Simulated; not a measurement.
# CH6BNSi: one molecule under many settings, part 2 of 2

Gaussian basis; the settings change from run to run.

### Step 7. wPBEh/ANO-RCC-VTZP

Set apart from the defaults: charge +1, multiplicity 2, restricted open-shell orbitals, a grid of angular degree 47, finite nuclei, high accuracy.

The input, in.yaml:

```yaml
crystal:
  periodic: [false, false, false]
  atoms:
    - {symbol: B, position_ang: [-1.240350, 1.224832, -0.841288]}
    - {symbol: Si, position_ang: [-0.446936, -0.500172, -0.192687]}
    - {symbol: C, position_ang: [1.359044, -0.298150, 0.353095]}
    - {symbol: N, position_ang: [1.830037, -0.576812, 1.497278]}
    - {symbol: H, position_ang: [-0.582547, 1.963541, -1.513839]}
    - {symbol: H, position_ang: [-2.369096, 1.541623, -0.610661]}
    - {symbol: H, position_ang: [-0.483645, -1.417823, -1.373941]}
    - {symbol: H, position_ang: [-1.162790, -1.149699, 0.941588]}
    - {symbol: H, position_ang: [2.073783, 0.110732, -0.372981]}
    - {symbol: H, position_ang: [1.105602, -0.949373, 2.116435]}
basis:
  gaussian: {orbitals: ANO-RCC-VTZP, final_grid: {core_spheres: 20, valence_spheres: 16, degree: 47}, nuclear_model: gaussian}
total_charge: 1
magnetization: {spin_polarized: false, initial_magnetization: 1}
hamiltonian: {xc: {name: wPBEh}}
accuracy: high
output: {forces: true}
```

The run is started by

```
$ dft run in.yaml --threads 2 --pin off --events-out ev --progress --plain --max-ram 4352MiB
```

Standard output (excerpt; [...] marks lines left out):

```text
Functional definition: wPBEh
  name "wPBEh"
  cite "Heyd, Scuseria & Ernzerhof, J. Chem. Phys. 118, 8207 (2003) doi:10.1063/1.1564060"
  cite "Krukau, Vydrov, Izmaylov & Scuseria, J. Chem. Phys. 125, 224106 (2006) doi:10.1063/1.2404663"
  cite "Heyd & Scuseria, J. Chem. Phys. 120, 7274 (2004) doi:10.1063/1.1668634"
  cite "Ernzerhof & Perdew, J. Chem. Phys. 109, 3313 (1998) doi:10.1063/1.476928"
  cite "Perdew, Burke & Ernzerhof, Phys. Rev. Lett. 77, 3865 (1996) doi:10.1103/PhysRevLett.77.3865"
  parent pbe
[...]
3956 factors; integrals over basis functions are off by at most 3.4e-9 eV
154 factors; integrals over basis functions are off by at most 1.3e-9 eV
[...]
mean field -11180.13374133 eV, -410.8623368270 hartree, gradient 8.1e-8 eV, S^2 0.750000; 4 other end points of the search recorded, 0 dependent functions left out
[...]
Relativity: scalar
Atom 0 at    -1.240350     1.224832    -0.841288 Å, force     0.335694     1.220048    -0.283251 eV/Å
Atom 1 at    -0.446936    -0.500172    -0.192687 Å, force    -1.914757    -0.984892    -0.058477 eV/Å
Atom 2 at     1.359044    -0.298150     0.353095 Å, force     3.634528     0.406430     1.925250 eV/Å
Atom 3 at     1.830037    -0.576812     1.497278 Å, force    -3.343202    -0.014081    -3.053813 eV/Å
Atom 4 at    -0.582547     1.963541    -1.513839 Å, force     0.029158    -0.215635     0.084351 eV/Å
Atom 5 at    -2.369096     1.541623    -0.610661 Å, force    -0.004565    -0.479751     0.099653 eV/Å
Atom 6 at    -0.483645    -1.417823    -1.373941 Å, force     0.325406     0.049852     0.143432 eV/Å
Atom 7 at    -1.162790    -1.149699     0.941588 Å, force     0.320758     0.065158     0.033440 eV/Å
Atom 8 at     2.073783     0.110732    -0.372981 Å, force    -0.172032     0.105249    -0.337400 eV/Å
Atom 9 at     1.105602    -0.949373     2.116435 Å, force     0.789011    -0.152377     1.446814 eV/Å
Dipole moment:     0.164526     0.016758     0.114027 e Å
```

It took 4.8 min on 2 threads of Arm Neoverse V2, shared host; peak memory 1.8 GiB.

Largest force 4.528 eV/Å.

### Step 8. B3LYP5/def2-TZVP

Set apart from the defaults: unrestricted orbitals.

Changes to in.yaml since step 7:

```diff
@@ -14,7 +14,4 @@
 basis:
-  gaussian: {orbitals: ANO-RCC-VTZP, final_grid: {core_spheres: 20, valence_spheres: 16, degree: 47}, nuclear_model: gaussian}
-total_charge: 1
-magnetization: {spin_polarized: false, initial_magnetization: 1}
-hamiltonian: {xc: {name: wPBEh}}
-accuracy: high
-output: {forces: true}
+  gaussian: {orbitals: def2-TZVP}
+magnetization: {spin_polarized: true, initial_magnetization: 0}
+hamiltonian: {xc: {name: B3LYP5}}
```

Same command.

Standard output (excerpt; [...] marks lines left out):

```text
Functional definition: B3LYP5
  name "B3LYP5"
  cite "Stephens, Devlin, Chabalowski & Frisch, J. Phys. Chem. 98, 11623 (1994) doi:10.1021/j100096a001"
  cite "Becke, Phys. Rev. A 38, 3098 (1988) doi:10.1103/PhysRevA.38.3098"
  cite "Lee, Yang & Parr, Phys. Rev. B 37, 785 (1988) doi:10.1103/PhysRevB.37.785"
  cite "Vosko, Wilk & Nusair, Can. J. Phys. 58, 1200 (1980) doi:10.1139/p80-159"
[...]
1029 factors; their error is unknown
[...]
mean field -11175.18447188 eV, -410.6804545296 hartree, gradient 2.2e-5 eV, S^2 0.000000; 0 other end points of the search recorded, 0 dependent functions left out
reference -11175.18474677 eV, -410.6804646317 hartree; 19, 19 occupied and 147, 147 virtual orbitals, 1029 factors
Total energy: -11175.18474677 eV, -410.6804646317 hartree
```

Run time: 3.9 s. Hardware: 2 threads of Arm Neoverse V2, shared host; peak memory 0.4 GiB.

⟨S²⟩ 0.000.

### Step 9. RPBE/ANO-RCC-VTZP

Options: unrestricted orbitals, D3(BJ) dispersion.

Changes to in.yaml since step 8:

```diff
@@ -14,4 +14,4 @@
 basis:
-  gaussian: {orbitals: def2-TZVP}
+  gaussian: {orbitals: ANO-RCC-VTZP}
 magnetization: {spin_polarized: true, initial_magnetization: 0}
-hamiltonian: {xc: {name: B3LYP5}}
+hamiltonian: {xc: {name: RPBE}, dispersion: d3bj}
```

The command is unchanged.

Standard output:

```text
Functional definition: RPBE
  name "RPBE"
  cite "Hammer, Hansen & Nørskov, Phys. Rev. B 59, 7413 (1999) doi:10.1103/PhysRevB.59.7413"
  cite "Perdew, Burke & Ernzerhof, Phys. Rev. Lett. 77, 3865 (1996) doi:10.1103/PhysRevLett.77.3865"
  parameter kappa = 0.804
  parameter beta = 0.06672455060314922
  exchange = rpbe_x(kappa = kappa, mu = beta*pi^2/3)
  correlation = pbe_c(beta = beta)
1407 factors; their error is unknown
mean field evaluation 1: about -11188.4505 eV, gradient 4.0e1 eV
mean field evaluation 2: about -11124.1793 eV, gradient 9.3e1 eV
mean field evaluation 4: about -11195.7321 eV, gradient 6.2e0 eV
mean field evaluation 8: about -11196.0406 eV, gradient 1.2e-1 eV
mean field evaluation 16: about -11196.0062 eV, gradient 3.5e-4 eV
mean field -11196.00623803 eV, -411.4456403222 hartree, gradient 2.6e-6 eV, S^2 0.000000; 0 other end points of the search recorded, 0 dependent functions left out
reference -11196.00630931 eV, -411.4456429414 hartree; 19, 19 occupied and 189, 189 virtual orbitals, 1407 factors
Total energy: -11197.10960661 eV, -411.4861883695 hartree
Relativity: scalar
```

Wall time 8.5 s (2 threads of Arm Neoverse V2, shared host); peak memory 0.37 GiB.

⟨S²⟩ 0.000.

### Step 10. r2SCAN50/aug-cc-pVTZ

Set apart from the defaults: charge -1, multiplicity 2, restricted open-shell orbitals, D3(BJ) dispersion.

Changes to in.yaml since step 9:

```diff
@@ -14,4 +14,6 @@
 basis:
-  gaussian: {orbitals: ANO-RCC-VTZP}
-magnetization: {spin_polarized: true, initial_magnetization: 0}
-hamiltonian: {xc: {name: RPBE}, dispersion: d3bj}
+  gaussian: {orbitals: aug-cc-pVTZ}
+total_charge: -1
+magnetization: {spin_polarized: false, initial_magnetization: 1}
+hamiltonian: {xc: {name: r2SCAN50}, dispersion: d3bj}
+output: {forces: true}
```

The command is unchanged.

Standard output (excerpt; [...] marks lines left out):

```text
Warning: the engine holds no damping parameters fitted to this dispersion correction and functional, so the run takes those fitted to r2scan50 beside the three-body term, which d3bj leaves out (hamiltonian.dispersion, under Limitations)
Functional definition: r2SCAN50
  name "r2SCAN50"
  cite "Bursch, Neugebauer, Ehlert & Grimme, J. Chem. Phys. 156, 134105 (2022) doi:10.1063/5.0086040"
  cite "Furness, Kaplan, Ning, Perdew & Sun, J. Phys. Chem. Lett. 11, 8208 (2020) doi:10.1021/acs.jpclett.0c02405"
  cite "Furness, Kaplan, Ning, Perdew & Sun, J. Phys. Chem. Lett. 11, 9248 (2020) doi:10.1021/acs.jpclett.0c03077"
  parent r2scan
[...]
1481 factors; their error is unknown
[...]
mean field -11175.39262450 eV, -410.6881039971 hartree, gradient 6.0e-5 eV, S^2 0.750000; 2 other end points of the search recorded, 0 dependent functions left out
[...]
reference -11175.39265770 eV, -410.6881052174 hartree; 20, 19 occupied and 306, 307 virtual orbitals, 1481 factors
Total energy: -11175.46305228 eV, -410.6906921705 hartree
Atom 0 at    -1.240350     1.224832    -0.841288 Å, force     0.216001    -0.283643     0.440758 eV/Å
Atom 1 at    -0.446936    -0.500172    -0.192687 Å, force    -0.795200     1.599442    -0.876788 eV/Å
Atom 2 at     1.359044    -0.298150     0.353095 Å, force    -0.040605    -0.625014     0.244222 eV/Å
Atom 3 at     1.830037    -0.576812     1.497278 Å, force    -0.049677     0.108352     0.138964 eV/Å
Atom 4 at    -0.582547     1.963541    -1.513839 Å, force     0.149637     0.013429    -0.119254 eV/Å
Atom 5 at    -2.369096     1.541623    -0.610661 Å, force    -0.134082    -0.036815     0.109251 eV/Å
Atom 6 at    -0.483645    -1.417823    -1.373941 Å, force     0.377255    -0.627616     0.230655 eV/Å
Atom 7 at    -1.162790    -1.149699     0.941588 Å, force     0.157493    -0.278759     0.085708 eV/Å
Atom 8 at     2.073783     0.110732    -0.372981 Å, force    -0.153799    -0.040590     0.260974 eV/Å
Atom 9 at     1.105602    -0.949373     2.116435 Å, force     0.272977     0.171214    -0.514488 eV/Å
Dipole moment:     0.602153    -0.818716     0.388645 e Å
```

It took 44 s on 2 threads of Arm Neoverse V2, shared host; peak memory 1.6 GiB.

Largest force 1.990 eV/Å.

### Step 11. The runs in one table

```
               level  charge  multiplicity               geometry  functions  energy (eV)     time
  BHLYP/ANO-RCC-VTZP       0             1                relaxed        208   -11194.624     10 s
     B2GP-PLYP/6-31G       0             1                 shaken         52   -11162.329      7 s
      r2SCAN/cc-pVDZ      -1             2                relaxed         90   -11174.579      4 s
 PBE0-DH/def2-mTZVPP       0             1  relaxed, point charge        119   -11169.397      4 s
 B2GP-PLYP/def2-SVPD       0             3   shaken, point charge        132   -11154.752     18 s
  wPBEh/ANO-RCC-VTZP       1             2                relaxed        208   -11180.134  4.8 min
    B3LYP5/def2-TZVP       0             1                relaxed        166   -11175.185    3.9 s
   RPBE/ANO-RCC-VTZP       0             1                relaxed        208   -11197.110    8.5 s
r2SCAN50/aug-cc-pVTZ      -1             2                relaxed        326   -11175.463     44 s
```

### Step 12. Summary of results

What follows sums up all 2 parts.

```
                                         quantity                        value
                                             runs                            9
                                         quickest      B3LYP5/def2-TZVP, 3.9 s
                                          slowest  wPBEh/ANO-RCC-VTZP, 4.8 min
spread of total energies, same state and geometry                      21.9 eV
```

**Reading.** wPBEh/ANO-RCC-VTZP took 75 times as long as B3LYP5/def2-TZVP. The jobs differ in tasks and options as well as level. The totals spread over 22 eV; they can't be compared across methods or bases. Some of these runs are scalar-relativistic and others not, which shifts the totals of all-electron atoms past neon by eV; core potentials, where a basis has them, take the core out of the total altogether. At the PBE0-D4/def2-TZVP geometry and in the same state, runs without warnings or point charges leave forces up to 0.67 eV/Å (BHLYP/ANO-RCC-VTZP), against 3.3 eV/Å where the atoms were moved.
